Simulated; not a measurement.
# C₂H₇FOSi: a few dozen steps of dynamics

Aim: follow C₂H₇FOSi for 50 steps with a Nosé-Hoover thermostat (1000 K) and see how far bonds stretch and how energy moves between motion and potential.

The runs use an electronic-structure code, Gaussian basis; BLYP/6-31G* with D4 dispersion.

### 1 Structure used throughout

An earlier PBE0-D4 in a triple-zeta def2 set relaxation fixed the geometry.

SMILES `CO[SiH](C)F`, 12 atoms, charge 0, spin multiplicity 1.

Atoms are counted from 1 here; the program's logs count them from 0.

Bond lengths: C1–O2 1.410 Å, C1–H6 1.091 Å, C1–H7 1.096 Å, C1–H8 1.094 Å, O2–Si3 1.628 Å, Si3–C4 1.843 Å, Si3–F5 1.602 Å, Si3–H9 1.486 Å, C4–H10 1.092 Å, C4–H11 1.092 Å, C4–H12 1.092 Å. Angles: O2–C1–H6 108.3°, O2–C1–H7 111.6°, O2–C1–H8 110.9°, H6–C1–H7 108.5°, H6–C1–H8 108.7°, H7–C1–H8 108.7°, C1–O2–Si3 124.7°, O2–Si3–C4 108.2°, O2–Si3–F5 109.7°, O2–Si3–H9 109.8°, C4–Si3–F5 109.4°, C4–Si3–H9 114.5°, F5–Si3–H9 105.2°, Si3–C4–H10 110.5°, Si3–C4–H11 110.5°, Si3–C4–H12 110.7°, H10–C4–H11 108.3°, H10–C4–H12 108.4° and more.

### 2 Dynamics

The input, in.yaml:

```yaml
crystal:
  periodic: [false, false, false]
  atoms:
    - {symbol: C, position_ang: [0.569125, 2.004372, -0.452853]}
    - {symbol: O, position_ang: [-0.097302, 0.916735, 0.149116]}
    - {symbol: Si, position_ang: [0.137767, -0.645966, -0.243578]}
    - {symbol: C, position_ang: [-0.844631, -1.685111, 0.918525]}
    - {symbol: F, position_ang: [-0.362548, -0.908063, -1.743172]}
    - {symbol: H, position_ang: [0.458484, 2.875774, 0.194545]}
    - {symbol: H, position_ang: [1.638450, 1.801094, -0.582908]}
    - {symbol: H, position_ang: [0.135101, 2.235465, -1.430134]}
    - {symbol: H, position_ang: [1.592448, -0.947766, -0.259026]}
    - {symbol: H, position_ang: [-1.902223, -1.415156, 0.872228]}
    - {symbol: H, position_ang: [-0.499424, -1.543006, 1.945110]}
    - {symbol: H, position_ang: [-0.748247, -2.743572, 0.666149]}
basis:
  gaussian: {orbitals: "6-31G*"}
magnetization: {spin_polarized: true, initial_magnetization: 0}
hamiltonian: {xc: {name: BLYP}, dispersion: d4}
md: {timestep: 2 fs, n_steps: 50, ensemble: nvt_nose_hoover, temperature: 1000, initial_velocities: maxwell_boltzmann, seed: 750}
```

The run is started by

```sh
dft run in.yaml --threads 4 --pin off --events-out ev --progress --plain --max-ram 10444MiB
```

The program printed:

```text
Functional definition: BLYP
  name "BLYP"
  cite "Becke, Phys. Rev. A 38, 3098 (1988) doi:10.1103/PhysRevA.38.3098"
  cite "Lee, Yang & Parr, Phys. Rev. B 37, 785 (1988) doi:10.1103/PhysRevB.37.785"
  parameter beta = 0.0042
  parameter a = 0.04918
  parameter b = 0.132
  parameter c = 0.2533
  parameter d = 0.349
  exchange = b88_x(beta = beta)
  correlation = lyp_c(a = a, b = b, c = c, d = d)
1115 factors; their error is unknown
mean field evaluation 1: about -14817.4212 eV, gradient 5.5e1 eV
mean field evaluation 2: about -14792.0602 eV, gradient 9.5e1 eV
mean field evaluation 4: about -14829.6500 eV, gradient 5.3e0 eV
mean field evaluation 8: about -14829.6746 eV, gradient 1.7e-1 eV
mean field evaluation 16: about -14829.6747 eV, gradient 5.2e-5 eV
mean field -14829.67472003 eV, -544.9804940465 hartree, gradient 5.2e-5 eV, S^2 0.000000; 0 other end points of the search recorded, 0 dependent functions left out
the calculation of the forces begins
reference -14829.67502339 eV, -544.9805051947 hartree; 25, 25 occupied and 68, 68 virtual orbitals, 1115 factors
md step     0: t =     0.00 fs  T =  1000.0 K  F+E_penalty+E_count = -14830.15284943 eV  E_kin = 1.292600 eV  conserved = -14828.86024944 eV  (29 SCF iters)
these checks for a lower state are left out or cut short: starts, cluster_reference, orbital_swaps, neighbouring_geometries, increment
1115 factors; their error is unknown
mean field -14829.39724163 eV, -544.9702969034 hartree, gradient 2.0e-5 eV, S^2 0.000000; 0 other end points of the search recorded, 0 dependent functions left out
the calculation of the forces begins
reference -14829.39754516 eV, -544.9703080581 hartree; 25, 25 occupied and 68, 68 virtual orbitals, 1115 factors
md step     1: t =     2.00 fs  T =   841.2 K  F+E_penalty+E_count = -14829.87870806 eV  E_kin = 1.087277 eV  conserved = -14828.79144800 eV  (29 SCF iters, 7 dispersion substeps)
these checks for a lower state are left out or cut short: starts, cluster_reference, orbital_swaps, neighbouring_geometries, increment
1115 factors; their error is unknown
mean field -14829.21972127 eV, -544.9637731506 hartree, gradient 2.5e-5 eV, S^2 0.000000; 0 other end points of the search recorded, 0 dependent functions left out
the calculation of the forces begins
reference -14829.22002658 eV, -544.9637843706 hartree; 25, 25 occupied and 68, 68 virtual orbitals, 1115 factors
md step     2: t =     4.00 fs  T =   684.5 K  F+E_penalty+E_count = -14829.70497981 eV  E_kin = 0.884830 eV  conserved = -14828.82030314 eV  (30 SCF iters, 7 dispersion substeps)
[... from here on, the SCF cycles and remarks between the steps are left out ...]
md step     3: t =     6.00 fs  T =   547.4 K  F+E_penalty+E_count = -14829.50731493 eV  E_kin = 0.707547 eV  conserved = -14828.80022738 eV  (31 SCF iters, 7 dispersion substeps)
md step     4: t =     8.00 fs  T =   507.1 K  F+E_penalty+E_count = -14829.44866056 eV  E_kin = 0.655457 eV  conserved = -14828.79416972 eV  (30 SCF iters, 7 dispersion substeps)
md step     5: t =    10.00 fs  T =   611.9 K  F+E_penalty+E_count = -14829.62249109 eV  E_kin = 0.790987 eV  conserved = -14828.83329209 eV  (30 SCF iters, 7 dispersion substeps)
md step     6: t =    12.00 fs  T =   566.4 K  F+E_penalty+E_count = -14829.53913319 eV  E_kin = 0.732190 eV  conserved = -14828.80983757 eV  (31 SCF iters, 7 dispersion substeps)
md step     7: t =    14.00 fs  T =   522.5 K  F+E_penalty+E_count = -14829.48354676 eV  E_kin = 0.675434 eV  conserved = -14828.81227541 eV  (31 SCF iters, 7 dispersion substeps)
md step     8: t =    16.00 fs  T =   524.7 K  F+E_penalty+E_count = -14829.49406335 eV  E_kin = 0.678176 eV  conserved = -14828.82153220 eV  (31 SCF iters, 7 dispersion substeps)
md step     9: t =    18.00 fs  T =   458.0 K  F+E_penalty+E_count = -14829.37799270 eV  E_kin = 0.591959 eV  conserved = -14828.79331479 eV  (32 SCF iters, 7 dispersion substeps)
md step    10: t =    20.00 fs  T =   577.0 K  F+E_penalty+E_count = -14829.54339572 eV  E_kin = 0.745847 eV  conserved = -14828.80685031 eV  (30 SCF iters, 7 dispersion substeps)
md step    11: t =    22.00 fs  T =   700.1 K  F+E_penalty+E_count = -14829.73180130 eV  E_kin = 0.904941 eV  conserved = -14828.83893974 eV  (30 SCF iters, 7 dispersion substeps)
md step    12: t =    24.00 fs  T =   691.1 K  F+E_penalty+E_count = -14829.67702835 eV  E_kin = 0.893293 eV  conserved = -14828.79907563 eV  (30 SCF iters, 7 dispersion substeps)
md step    13: t =    26.00 fs  T =   689.9 K  F+E_penalty+E_count = -14829.70483963 eV  E_kin = 0.891773 eV  conserved = -14828.83187971 eV  (30 SCF iters, 7 dispersion substeps)
md step    14: t =    28.00 fs  T =   525.0 K  F+E_penalty+E_count = -14829.44850733 eV  E_kin = 0.678674 eV  conserved = -14828.79191527 eV  (31 SCF iters, 7 dispersion substeps)
md step    15: t =    30.00 fs  T =   500.9 K  F+E_penalty+E_count = -14829.41658755 eV  E_kin = 0.647498 eV  conserved = -14828.79419471 eV  (31 SCF iters, 7 dispersion substeps)
md step    16: t =    32.00 fs  T =   553.9 K  F+E_penalty+E_count = -14829.52992220 eV  E_kin = 0.715968 eV  conserved = -14828.84245747 eV  (31 SCF iters, 7 dispersion substeps)
md step    17: t =    34.00 fs  T =   435.2 K  F+E_penalty+E_count = -14829.30371852 eV  E_kin = 0.562540 eV  conserved = -14828.77311438 eV  (31 SCF iters, 7 dispersion substeps)
md step    18: t =    36.00 fs  T =   456.0 K  F+E_penalty+E_count = -14829.37958030 eV  E_kin = 0.589471 eV  conserved = -14828.82541816 eV  (31 SCF iters, 7 dispersion substeps)
md step    19: t =    38.00 fs  T =   445.4 K  F+E_penalty+E_count = -14829.33460404 eV  E_kin = 0.575691 eV  conserved = -14828.79790753 eV  (30 SCF iters, 7 dispersion substeps)
md step    20: t =    40.00 fs  T =   518.9 K  F+E_penalty+E_count = -14829.41825057 eV  E_kin = 0.670709 eV  conserved = -14828.79078042 eV  (31 SCF iters, 7 dispersion substeps)
md step    21: t =    42.00 fs  T =   710.7 K  F+E_penalty+E_count = -14829.70660290 eV  E_kin = 0.918648 eV  conserved = -14828.83694122 eV  (30 SCF iters, 7 dispersion substeps)
md step    22: t =    44.00 fs  T =   720.9 K  F+E_penalty+E_count = -14829.66877129 eV  E_kin = 0.931779 eV  conserved = -14828.79293447 eV  (30 SCF iters, 7 dispersion substeps)
md step    23: t =    46.00 fs  T =   760.2 K  F+E_penalty+E_count = -14829.75547409 eV  E_kin = 0.982663 eV  conserved = -14828.83620757 eV  (31 SCF iters, 7 dispersion substeps)
md step    24: t =    48.00 fs  T =   664.2 K  F+E_penalty+E_count = -14829.60611078 eV  E_kin = 0.858516 eV  conserved = -14828.81839085 eV  (30 SCF iters, 7 dispersion substeps)
md step    25: t =    50.00 fs  T =   466.0 K  F+E_penalty+E_count = -14829.30773527 eV  E_kin = 0.602328 eV  conserved = -14828.78230789 eV  (30 SCF iters, 7 dispersion substeps)
md step    26: t =    52.00 fs  T =   495.1 K  F+E_penalty+E_count = -14829.37072253 eV  E_kin = 0.639953 eV  conserved = -14828.81315689 eV  (30 SCF iters, 7 dispersion substeps)
md step    27: t =    54.00 fs  T =   508.9 K  F+E_penalty+E_count = -14829.39060470 eV  E_kin = 0.657798 eV  conserved = -14828.82122386 eV  (29 SCF iters, 7 dispersion substeps)
md step    28: t =    56.00 fs  T =   479.5 K  F+E_penalty+E_count = -14829.32420833 eV  E_kin = 0.619766 eV  conserved = -14828.79908282 eV  (31 SCF iters, 7 dispersion substeps)
md step    29: t =    58.00 fs  T =   477.5 K  F+E_penalty+E_count = -14829.33566035 eV  E_kin = 0.617223 eV  conserved = -14828.81939510 eV  (31 SCF iters, 7 dispersion substeps)
md step    30: t =    60.00 fs  T =   385.0 K  F+E_penalty+E_count = -14829.16590392 eV  E_kin = 0.497671 eV  conserved = -14828.77514905 eV  (31 SCF iters, 7 dispersion substeps)
md step    31: t =    62.00 fs  T =   538.6 K  F+E_penalty+E_count = -14829.38645762 eV  E_kin = 0.696232 eV  conserved = -14828.80384781 eV  (31 SCF iters, 7 dispersion substeps)
md step    32: t =    64.00 fs  T =   688.6 K  F+E_penalty+E_count = -14829.60416638 eV  E_kin = 0.890052 eV  conserved = -14828.83697505 eV  (31 SCF iters, 7 dispersion substeps)
md step    33: t =    66.00 fs  T =   655.9 K  F+E_penalty+E_count = -14829.47644936 eV  E_kin = 0.847806 eV  conserved = -14828.76189082 eV  (31 SCF iters, 7 dispersion substeps)
md step    34: t =    68.00 fs  T =   751.5 K  F+E_penalty+E_count = -14829.65861876 eV  E_kin = 0.971386 eV  conserved = -14828.83163000 eV  (31 SCF iters, 7 dispersion substeps)
md step    35: t =    70.00 fs  T =   652.5 K  F+E_penalty+E_count = -14829.48101776 eV  E_kin = 0.843408 eV  conserved = -14828.79335338 eV  (31 SCF iters, 7 dispersion substeps)
md step    36: t =    72.00 fs  T =   573.7 K  F+E_penalty+E_count = -14829.36676331 eV  E_kin = 0.741578 eV  conserved = -14828.79107603 eV  (30 SCF iters, 7 dispersion substeps)
md step    37: t =    74.00 fs  T =   538.7 K  F+E_penalty+E_count = -14829.34059065 eV  E_kin = 0.696328 eV  conserved = -14828.81961028 eV  (31 SCF iters, 7 dispersion substeps)
md step    38: t =    76.00 fs  T =   406.9 K  F+E_penalty+E_count = -14829.09994484 eV  E_kin = 0.526002 eV  conserved = -14828.75755800 eV  (31 SCF iters, 7 dispersion substeps)
md step    39: t =    78.00 fs  T =   530.9 K  F+E_penalty+E_count = -14829.32844150 eV  E_kin = 0.686216 eV  conserved = -14828.83431485 eV  (31 SCF iters, 7 dispersion substeps)
md step    40: t =    80.00 fs  T =   525.1 K  F+E_penalty+E_count = -14829.28508890 eV  E_kin = 0.678802 eV  conserved = -14828.80815896 eV  (31 SCF iters, 7 dispersion substeps)
md step    41: t =    82.00 fs  T =   453.8 K  F+E_penalty+E_count = -14829.14135938 eV  E_kin = 0.586646 eV  conserved = -14828.76586967 eV  (31 SCF iters, 7 dispersion substeps)
md step    42: t =    84.00 fs  T =   641.1 K  F+E_penalty+E_count = -14829.42440284 eV  E_kin = 0.828672 eV  conserved = -14828.81751933 eV  (31 SCF iters, 7 dispersion substeps)
md step    43: t =    86.00 fs  T =   734.6 K  F+E_penalty+E_count = -14829.50854635 eV  E_kin = 0.949595 eV  conserved = -14828.79428137 eV  (30 SCF iters, 7 dispersion substeps)
md step    44: t =    88.00 fs  T =   868.4 K  F+E_penalty+E_count = -14829.69002037 eV  E_kin = 1.122431 eV  conserved = -14828.81879707 eV  (31 SCF iters, 7 dispersion substeps)
md step    45: t =    90.00 fs  T =   887.3 K  F+E_penalty+E_count = -14829.69717004 eV  E_kin = 1.146926 eV  conserved = -14828.81882800 eV  (31 SCF iters, 7 dispersion substeps)
md step    46: t =    92.00 fs  T =   687.1 K  F+E_penalty+E_count = -14829.37214781 eV  E_kin = 0.888094 eV  conserved = -14828.76818236 eV  (31 SCF iters, 7 dispersion substeps)
md step    47: t =    94.00 fs  T =   661.2 K  F+E_penalty+E_count = -14829.36164141 eV  E_kin = 0.854723 eV  conserved = -14828.80440085 eV  (31 SCF iters, 7 dispersion substeps)
md step    48: t =    96.00 fs  T =   576.5 K  F+E_penalty+E_count = -14829.24013680 eV  E_kin = 0.745243 eV  conserved = -14828.80469401 eV  (30 SCF iters, 7 dispersion substeps)
md step    49: t =    98.00 fs  T =   499.3 K  F+E_penalty+E_count = -14829.07196194 eV  E_kin = 0.645371 eV  conserved = -14828.74717124 eV  (30 SCF iters, 7 dispersion substeps)
these checks for a lower state are left out or cut short: starts, cluster_reference, orbital_swaps, neighbouring_geometries, increment
1115 factors; their error is unknown
mean field -14828.86553593 eV, -544.9507570793 hartree, gradient 1.1e-5 eV, S^2 0.000000; 0 other end points of the search recorded, 0 dependent functions left out
the calculation of the forces begins
reference -14828.86584774 eV, -544.9507685381 hartree; 25, 25 occupied and 68, 68 virtual orbitals, 1115 factors
1115 factors; their error is unknown
mean field evaluation 416: about -14828.8655 eV, gradient 2.9e-2 eV
mean field -14828.86553593 eV, -544.9507570793 hartree, gradient 1.1e-5 eV, S^2 0.000000; 1 other end points of the search recorded, 0 dependent functions left out
the calculation of the forces begins
reference -14828.86584774 eV, -544.9507685381 hartree; 25, 25 occupied and 68, 68 virtual orbitals, 1115 factors
md step    50: t =   100.00 fs  T =   663.3 K  F+E_penalty+E_count = -14829.34463820 eV  E_kin = 0.857377 eV  conserved = -14828.81957400 eV  (32 SCF iters, 7 dispersion substeps)
Total energy: -14829.34495001 eV, -544.9683752218 hartree
Atom 0 at     0.130551     2.058049    -0.668701 Å, force     0.275642    -0.279750    -0.587460 eV/Å
Atom 1 at     0.278334     0.966890     0.249296 Å, force     0.259359    -1.866308    -0.516825 eV/Å
Atom 2 at     0.211975    -0.737724    -0.137273 Å, force     0.026403     2.176705     0.850922 eV/Å
Atom 3 at    -1.098344    -1.577346     0.828749 Å, force     0.427197    -2.570402     0.072110 eV/Å
Atom 4 at    -0.200806    -0.889120    -1.757445 Å, force     0.897278    -0.052137     1.296234 eV/Å
Atom 5 at    -0.465629     2.833754    -0.179196 Å, force    -0.403846     0.091653    -0.008121 eV/Å
Atom 6 at     1.110228     2.523508    -0.898007 Å, force     0.055083    -0.168954    -0.001126 eV/Å
Atom 7 at    -0.322422     1.723316    -1.636205 Å, force     0.025721     0.335030     0.449724 eV/Å
Atom 8 at     1.457519    -1.459353     0.571085 Å, force    -0.543935     0.634928    -1.400004 eV/Å
Atom 9 at    -0.844452    -1.805814     1.906416 Å, force    -0.218384     0.598372    -0.751777 eV/Å
Atom 10 at    -0.929988    -2.596483     0.333040 Å, force    -0.109057     0.337209     0.508604 eV/Å
Atom 11 at    -2.159772    -1.476315     0.667629 Å, force    -0.691458     0.763656     0.087718 eV/Å
Dipole moment:    -0.063875    -0.046377    -0.004196 e Å
```

Wall time 84 s (4 threads of Arm Neoverse V1, shared host).

### 3 The trajectory

Every 4 steps, with energies from the start:

| time (fs) | T (K) | potential (meV) | conserved (meV) | Si3–H9 (Å) |
| --- | --- | --- | --- | --- |
| 0.0 | 1000 | 0.0 | 0.00 | 1.486 |
| 8.0 | 507 | 704.2 | 66.08 | 1.550 |
| 16.0 | 525 | 658.8 | 38.72 | 1.497 |
| 24.0 | 691 | 475.8 | 61.17 | 1.530 |
| 32.0 | 554 | 622.9 | 17.79 | 1.523 |
| 40.0 | 519 | 734.6 | 69.47 | 1.514 |
| 48.0 | 664 | 546.7 | 41.86 | 1.556 |
| 56.0 | 479 | 828.6 | 61.17 | 1.499 |
| 64.0 | 689 | 548.7 | 23.27 | 1.564 |
| 72.0 | 574 | 786.1 | 69.17 | 1.492 |
| 80.0 | 525 | 867.8 | 52.09 | 1.571 |
| 88.0 | 868 | 462.8 | 41.45 | 1.503 |
| 96.0 | 577 | 912.7 | 55.55 | 1.564 |

Positions (Å) and forces (eV/Å) at 100.0 fs:

```xyz
12

C     0.131    2.058   -0.669    0.276   -0.280   -0.587
O     0.278    0.967    0.249    0.259   -1.866   -0.517
Si    0.212   -0.738   -0.137    0.026    2.177    0.851
C    -1.098   -1.577    0.829    0.427   -2.570    0.072
F    -0.201   -0.889   -1.757    0.897   -0.052    1.296
H    -0.466    2.834   -0.179   -0.404    0.092   -0.008
H     1.110    2.524   -0.898    0.055   -0.169   -0.001
H    -0.322    1.723   -1.636    0.026    0.335    0.450
H     1.458   -1.459    0.571   -0.544    0.635   -1.400
H    -0.844   -1.806    1.906   -0.218    0.598   -0.752
H    -0.930   -2.596    0.333   -0.109    0.337    0.509
H    -2.160   -1.476    0.668   -0.691    0.764    0.088
```

### 4 Results

```
                              quantity                          value
                                length             50 steps of 2.0 fs
     temperature, first and last frame                    1000, 663 K
              temperature, second half  mean 590 K, from 385 to 887 K
                swing of the potential                       1081 meV
largest change of the conserved energy                     113.08 meV
                       range of Si3–H9               1.413 to 1.631 Å
```

The temperature starts at 1000 K and ranges from 385 to 1000 K; in so small a system it swings widely. The conserved energy moves by 113.08 meV, 10.5 % of the potential's swing: the step is long for the fastest motion. Si3–H9 swings most, by 0.22 Å; no bond breaks. A run of 100 fs gives no averages.
